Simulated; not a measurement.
**Co2Cl: one candidate of a structure search**

The task: take a trial cell of Co2Cl to zero force and stress.

Method: DFT PBE, scalar-relativistic, plane waves, PAW.

1 further run of the same task is left out (it didn't finish).

### Step 1. Starting point

It takes space group P4/mmm (No. 123, tetragonal). Conventional cell: a = 4.068 Å, b = 4.068 Å, c = 3.555 Å, α = 90.00°, β = 90.00°, γ = 90.00°. Co (site symmetry mmm) has 2 Cl at 2.03 Å as nearest neighbours. Cl (site symmetry 4/mmm) is surrounded by 4 Co at 2.03 Å.

As a file:

```xyz
3
Lattice="4.0680 0.0000 0.0000 0.0000 4.0680 0.0000 0.0000 0.0000 3.5547" Properties=species:S:1:pos:R:3 pbc="T T T"
Co    0.0000    2.0340    0.0000
Co    2.0340    0.0000    0.0000
Cl    0.0000    0.0000    0.0000
```

Recipe of the guess: species swapped into a database cell of CuI2 (P4/mmm, No. 123), with Cl on the Cu sites and Co on the I sites. The dimensions are guesses.

### Step 2. A first look at the guess

Contents of input.yaml:

```yaml
crystal:
  lattice:
    - [4.06797087, 0.0, 0.0]
    - [0.0, 4.06797087, 0.0]
    - [0.0, 0.0, 3.55465102]
  atoms:
    - { symbol: Co, position: [0.0, 0.5, 0.0], spin: 3.0 }
    - { symbol: Co, position: [0.5, 0.0, 0.0], spin: 3.0 }
    - { symbol: Cl, position: [0.0, 0.0, 0.0] }
basis:
  ecutwfc: 420
kpoints:
  mp_grid: { grid: [4, 4, 6] }
hamiltonian:
  xc: pbe
scf:
  occupations: { method: gaussian, width: 0.1 }
  lower_state_search: "off"
output:
  forces: true
  stress: true
  eigenvalues: true
  populations: true
magnetization:
  spin_polarized: true
```

Command:

```sh
$ dft run input.yaml --threads 1 --pin off --max-ram 2048MiB --backend cpu --events-out ev --progress --plain --runs-dir out
```

The program printed:

```text
Warning: RAYON_NUM_THREADS=1 ignored (pool sized by the plan → 1); use --threads N
Engine: dft, x86_64-unknown-linux-gnu
Pseudopotentials: kind: paw
Pseudopotential: Co, paw, valence charge 17, recommended cutoff 420 eV (normal), Co.paw
Pseudopotential: Cl, paw, valence charge 7, recommended cutoff 420 eV (normal), Cl.paw
Functional definition: PBE
  parameter kappa = 0.804
  parameter beta = 0.06672455060314922
  exchange = pbe_x(kappa = kappa, mu = beta*pi^2/3)
  correlation = pbe_c(beta = beta)
Crystal: 3 atoms, lattice volume = 58.824 Å³
Basis set: ecut = 420 eV, 1147 PW (Γ), exchange–correlation on 60×60×48 points (8 copies of the dense FFT grid, shifted against one another)
Bands: 29, of which v1, the nominal top of the filled ones, is band 21 counted from 1 (20 counted from 0)
Symmetry: 16 space group operations
Space group: P4/mmm (ITA 123), of the structure as read, at distance tolerance 3.9e-5 Å
Magnetic group: BNS 123.339 (UNI 999), of the structure as read, at distance tolerance 3.9e-5 Å
k-points: 24 of 96
Non-local potential: Co, projectors of the file, l = 0: 3, l = 1: 2, l = 2: 3, l = 3: 1
Non-local potential: Cl, projectors of the file, l = 0: 2, l = 1: 2, l = 2: 2
PAW form: soft (Blöchl's): semilocal exchange-correlation on the pseudo side does not see the compensation charge
PAW one-centre angular grid: Co, 590 points (default); XC on 64 Gauss nodes
PAW one-centre angular grid: Cl, 110 points (default); XC on 64 Gauss nodes
Initial density: superposition of atomic densities (chi_scale 0.1, normalization cell, long waves kept (reshape's long-wave potential 0.01 eV rms))
Starting moments: Σ|m| = 6 μB on 2 of 3 sites
Initial wavefunctions: pseudopotential atomic-orbital guess
Functional: x = pbe(κ = 0.804, μ = 0.2195149727645171), c = pbe(β = 0.06672455060314922)
SCF iter   1: F=—  HF=-11334.577692 eV  |F-HF|=—  |Δ(HF+E_count)|=         —  Δρ=2.95e-1 (↑5.09e-2 ↓2.95e-1)  dr2=4.66e1  dr2_m=1.19e1  M=2.194 μB ∫|m|=2.314 μB  β_m=0.30  ethr=3.10e-3  ⟨swp⟩=5.8  Hψ=6117  notcnv=0
preconditioner: auto → Kerker (q_TF=auto, 2.569 Å⁻¹)  [metal: Δε(μ)=0.005 eV  Ē_g=10.666 eV  σ=0.100 eV  W_gap=0.03  n_scr=18 (ndim 8)  ℏωp=24.2 eV  f_vac=0.056  D(μ)=5.09/eV (n_scr^D=72)]
spin=Collinear: Kerker preconditioning applied to the charge; magnetization (m = ρ↑ − ρ↓) channel mixes plain (no charge-response kernel on spin).
SCF iter   2: F=—  HF=-11328.780823 eV  |F-HF|=—  |Δ(HF+E_count)|=    5.80e0  Δρ=1.18e-1 (↑1.18e-1 ↓8.13e-2)  dr2=1.70e0  dr2_m=4.92e0  M=3.122 μB ∫|m|=3.653 μB  β_m=0.30  ethr=3.10e-3  ⟨swp⟩=3.1  Hψ=3448  notcnv=0  defer=112
Mixer restart at iter 2: flushing history
spin-set hold released at iteration 2 (the charge has settled, or the pull on large starting moments outlasts its swing): the magnetisation degrees of freedom join the quasi-Newton model from the next iteration; the mixer history was flushed
SCF iter   3: F=—  HF=-11328.631973 eV  |F-HF|=—  |Δ(HF+E_count)|=   1.49e-1  Δρ=7.48e-2 (↑7.21e-2 ↓7.48e-2)  dr2=1.22e0  dr2_m=2.73e0  M=3.063 μB ∫|m|=3.544 μB  β_m=0.64  ethr=3.10e-3  ⟨swp⟩=2.1  Hψ=2474  notcnv=0  defer=104
SCF iter   4: F=—  HF=-11329.513936 eV  |F-HF|=—  |Δ(HF+E_count)|=   8.82e-1  Δρ=7.31e-2 (↑7.31e-2 ↓6.61e-2)  dr2=6.07e0  dr2_m=3.10e-2  M=3.123 μB ∫|m|=3.635 μB  β_m=0.47  ethr=2.97e-3  ⟨swp⟩=3.0  Hψ=2792  notcnv=0  defer=101
SCF iter   5: F=—  HF=-11328.635289 eV  |F-HF|=—  |Δ(HF+E_count)|=   8.79e-1  Δρ=8.98e-3 (↑8.21e-3 ↓8.98e-3)  dr2=1.17e-1  dr2_m=4.41e-3  M=3.050 μB ∫|m|=3.457 μB  β_m=0.74  ethr=2.97e-3  ⟨swp⟩=2.9  Hψ=2981  notcnv=0  defer=106
SCF iter   6: F=—  HF=-11328.636326 eV  |F-HF|=—  |Δ(HF+E_count)|=   1.04e-3  Δρ=3.29e-3 (↑3.20e-3 ↓3.29e-3)  dr2=1.94e-2  dr2_m=1.48e-3  M=3.052 μB ∫|m|=3.434 μB  β_m=0.87  ethr=2.86e-4  ⟨swp⟩=1.9  Hψ=2219  notcnv=0  defer=106
SCF iter   7: F=—  HF=-11328.640700 eV  |F-HF|=—  |Δ(HF+E_count)|=   4.37e-3  Δρ=3.86e-3 (↑2.29e-3 ↓3.86e-3)  dr2=9.58e-3  dr2_m=1.21e-3  M=3.050 μB ∫|m|=3.413 μB  β_m=0.93  ethr=4.74e-5  ⟨swp⟩=2.4  Hψ=2115  notcnv=0  defer=106
SCF iter   8: F=—  HF=-11328.649188 eV  |F-HF|=—  |Δ(HF+E_count)|=   8.49e-3  Δρ=2.39e-3 (↑8.62e-4 ↓2.39e-3)  dr2=1.64e-3  dr2_m=6.61e-4  M=3.053 μB ∫|m|=3.410 μB  β_m=0.97  ethr=2.34e-5  ⟨swp⟩=2.2  Hψ=1899  notcnv=0  defer=106
SCF iter   9: F=—  HF=-11328.652381 eV  |F-HF|=—  |Δ(HF+E_count)|=   3.19e-3  Δρ=1.95e-3 (↑6.96e-4 ↓1.95e-3)  dr2=1.58e-3  dr2_m=3.98e-4  M=3.056 μB ∫|m|=3.414 μB  β_m=0.98  ethr=3.99e-6  ⟨swp⟩=2.0  Hψ=2474  notcnv=0  defer=105
SCF iter  10: F=—  HF=-11328.653565 eV  |F-HF|=—  |Δ(HF+E_count)|=   1.18e-3  Δρ=6.07e-4 (↑2.34e-4 ↓6.07e-4)  dr2=1.65e-4  dr2_m=3.48e-5  M=3.057 μB ∫|m|=3.409 μB  β_m=0.86  ethr=3.84e-6  ⟨swp⟩=2.1  Hψ=2238  notcnv=0  defer=102
SCF iter  11: F=—  HF=-11328.653562 eV  |F-HF|=—  |Δ(HF+E_count)|=   2.58e-6  Δρ=1.97e-4 (↑6.20e-5 ↓1.97e-4)  dr2=2.72e-5  dr2_m=5.37e-6  M=3.057 μB ∫|m|=3.408 μB  β_m=0.93  ethr=4.03e-7  ⟨swp⟩=2.5  Hψ=2289  notcnv=0  defer=102
SCF iter  12: F=—  HF=-11328.653519 eV  |F-HF|=—  |Δ(HF+E_count)|=   4.29e-5  Δρ=1.04e-4 (↑1.04e-4 ↓4.50e-5)  dr2=7.56e-6  dr2_m=7.99e-7  M=3.058 μB ∫|m|=3.407 μB  β_m=0.97  ethr=6.62e-8  ⟨swp⟩=2.0  Hψ=1924  notcnv=0  defer=102
SCF iter  13: F=—  HF=-11328.653521 eV  |F-HF|=—  |Δ(HF+E_count)|=   1.32e-6  Δρ=3.56e-5 (↑2.07e-5 ↓3.56e-5)  dr2=9.32e-7  dr2_m=1.06e-7  M=3.058 μB ∫|m|=3.407 μB  β_m=0.92  ethr=1.84e-8  ⟨swp⟩=2.2  Hψ=1694  notcnv=0  defer=102
SCF iter  14: F=—  HF=-11328.653521 eV  |F-HF|=—  |Δ(HF+E_count)|=   6.16e-7  Δρ=9.60e-6 (↑9.09e-6 ↓9.60e-6)  dr2=2.20e-7  dr2_m=7.83e-9  M=3.058 μB ∫|m|=3.407 μB  β_m=0.96  ethr=2.27e-9  ⟨swp⟩=2.5  Hψ=2017  notcnv=0  defer=102
SCF iter  15: F=-11328.653521 eV  HF=-11328.653521 eV  |F-HF|=3.47e-8  |Δ(HF+E_count)|=   1.25e-7  Δρ=6.03e-6 (↑3.22e-6 ↓6.03e-6)  dr2=3.99e-8  dr2_m=4.82e-9  M=3.058 μB ∫|m|=3.407 μB  ethr=2.44e-10  ⟨swp⟩=10.4  Hψ=5942  notcnv=0
SCF 1 converged in 15 iterations: F = -11328.653521 eV  dr2 = 3.99e-8
SCF converged after 15 iterations
Magnetization: 3.0575 μB (22.0288 up, 18.9712 down)
Absolute magnetization: 3.4068 μB (∫|ρ↑−ρ↓|, with the PAW one-centre terms)
Spin contamination: 0.0544 ħ² per cell (⟨S²⟩ above its minimum at these occupations)
Per-site moments (μB) at R_I (Å): [(1.4867478951005122, 0.8390189919375001), (1.4867478951005124, 0.8390189919375001), (0.05539525378733024, 0.8390189919375001)]
Free energy (F): -11328.653521 eV
Harris-Foulkes:  -11328.653521 eV  (|F-HF|=3.47e-8)
Internal energy: -11328.635020 eV  (E = F + TS)
E sigma→0 (E₀):  -11328.644271 eV
Entropy (-TS):   -0.018501 eV (-6.167 meV/atom)
Fermi energy:    8.433694 eV
--- Per-component energies (eV) ---
  E_band       = -843.774470
  E_kinetic    = 1067.643882
  E_local      = -8690.620359  (includes V_loc(G=0)·N_el)
  E_nonlocal   = 962.783730
  E_hartree    = 3671.246261
  E_xc         = -419.314423
  E_vxc        = -524.740819  (∫ρ·V_xc dr)
  E_paw        = -3705.737507  (= ΣΔE_a)
  E_vpaw       = -1001.328176  (= ΣTr[D̂ρ^β])
  E_aug_tail   = 0.000216  (compensation charges beyond the density's cutoff)
  E_ewald      = -4214.636821
  E_smearing   = -0.018501  (= −TS)
  E_closure    = 0.000000  (closes the sum)
  Σ components = -11328.653521   (vs F -11328.653521, Δ=0.00e0)
--- Forces (eV/Å), atoms counted from 1 ---
  atom   1  Co     0.00000000     0.00000000     0.00000000
  atom   2  Co    -0.00000000     0.00000000     0.00000000
  atom   3  Cl     0.00000000     0.00000000     0.00000000
  max |Σ_I F_I| component: 9.98e-29 eV/Å
--- Stress (GPa, compression-positive) ---
        6.483839       0.000000       0.000000
        0.000000       6.483839       0.000000
        0.000000       0.000000      -2.601279
  P = ⅓ Tr σ = 3.4555 GPa (34.555 kbar)
--- Band table (eV; the first three rows and the last of 48) ---
  k-point 0 ↑: bands = ["-87.2410", "-87.2352", "-50.8171", "-50.8171", "-50.6330", "-50.6330", "-50.2848", "-50.2786", "-11.0928", "1.0800", "1.0800", "2.8405", "4.4823", "4.6415", "5.7434", "5.8706", "5.8706", "6.1025", "6.6292", "6.6292", "6.8901", "6.9272", "9.0672", "11.8531", "14.8868", "15.5461", "15.5461", "17.4197", "19.1959"]
  k-point 1 ↑: bands = ["-87.2410", "-87.2352", "-50.8171", "-50.8171", "-50.6330", "-50.6330", "-50.2853", "-50.2791", "-11.0508", "1.1267", "1.1267", "2.3061", "4.4931", "4.9774", "5.7470", "5.7919", "5.7919", "6.3003", "6.6044", "6.6044", "6.8906", "7.0461", "9.1486", "12.0806", "14.3307", "15.7567", "15.7567", "17.4036", "18.9231"]
  k-point 2 ↑: bands = ["-87.2410", "-87.2352", "-50.8170", "-50.8170", "-50.6329", "-50.6329", "-50.2862", "-50.2799", "-10.9643", "1.2246", "1.2246", "1.5275", "4.5149", "5.3668", "5.6301", "5.6301", "5.7534", "6.5559", "6.5559", "6.7919", "6.8917", "7.2889", "9.5065", "12.3421", "12.8291", "16.2174", "16.2174", "16.8933", "17.8705"]
  k-point 23 ↓: bands = ["-85.4228", "-85.4228", "-49.1929", "-49.1340", "-48.7562", "-48.7150", "-48.5169", "-48.5169", "-10.0832", "-0.8194", "-0.8194", "1.0241", "7.2273", "7.2273", "7.3922", "8.1240", "8.4265", "8.4265", "8.8735", "9.1635", "9.2452", "9.6946", "9.6946", "10.3052", "10.3052", "15.1392", "17.8406", "17.8406", "17.9536"]
--- Löwdin populations: 3 sites ---
  site symbol       q [e]    m [muB]
     0     Co     16.6875     1.5330
     1     Co     16.6875     1.5330
     2     Cl      7.0117     0.1465
  spilling = 0.014956 (of n_electrons = 41.000000)
```

It took 3.9 s on 1 thread of Intel Xeon Platinum 8559C (Emerald Rapids), shared host; peak memory 0.41 GiB.

Per atom:

| atom | moment in the atom's sphere (μB) | Löwdin electrons |
| --- | --- | --- |
| Co1 | 1.49 | 16.69 |
| Co2 | 1.49 | 16.69 |
| Cl3 | 0.06 | 7.01 |

The Löwdin counts miss 0.61 of the 41 electrons, which the atomic orbitals do not span, so they are no charges.

The probe gives pressure 3.5 GPa, largest force 0.00 eV/Å, gap on this mesh none (metal). The coarse relaxation is skipped.

(Continued in part 2 of 4.)
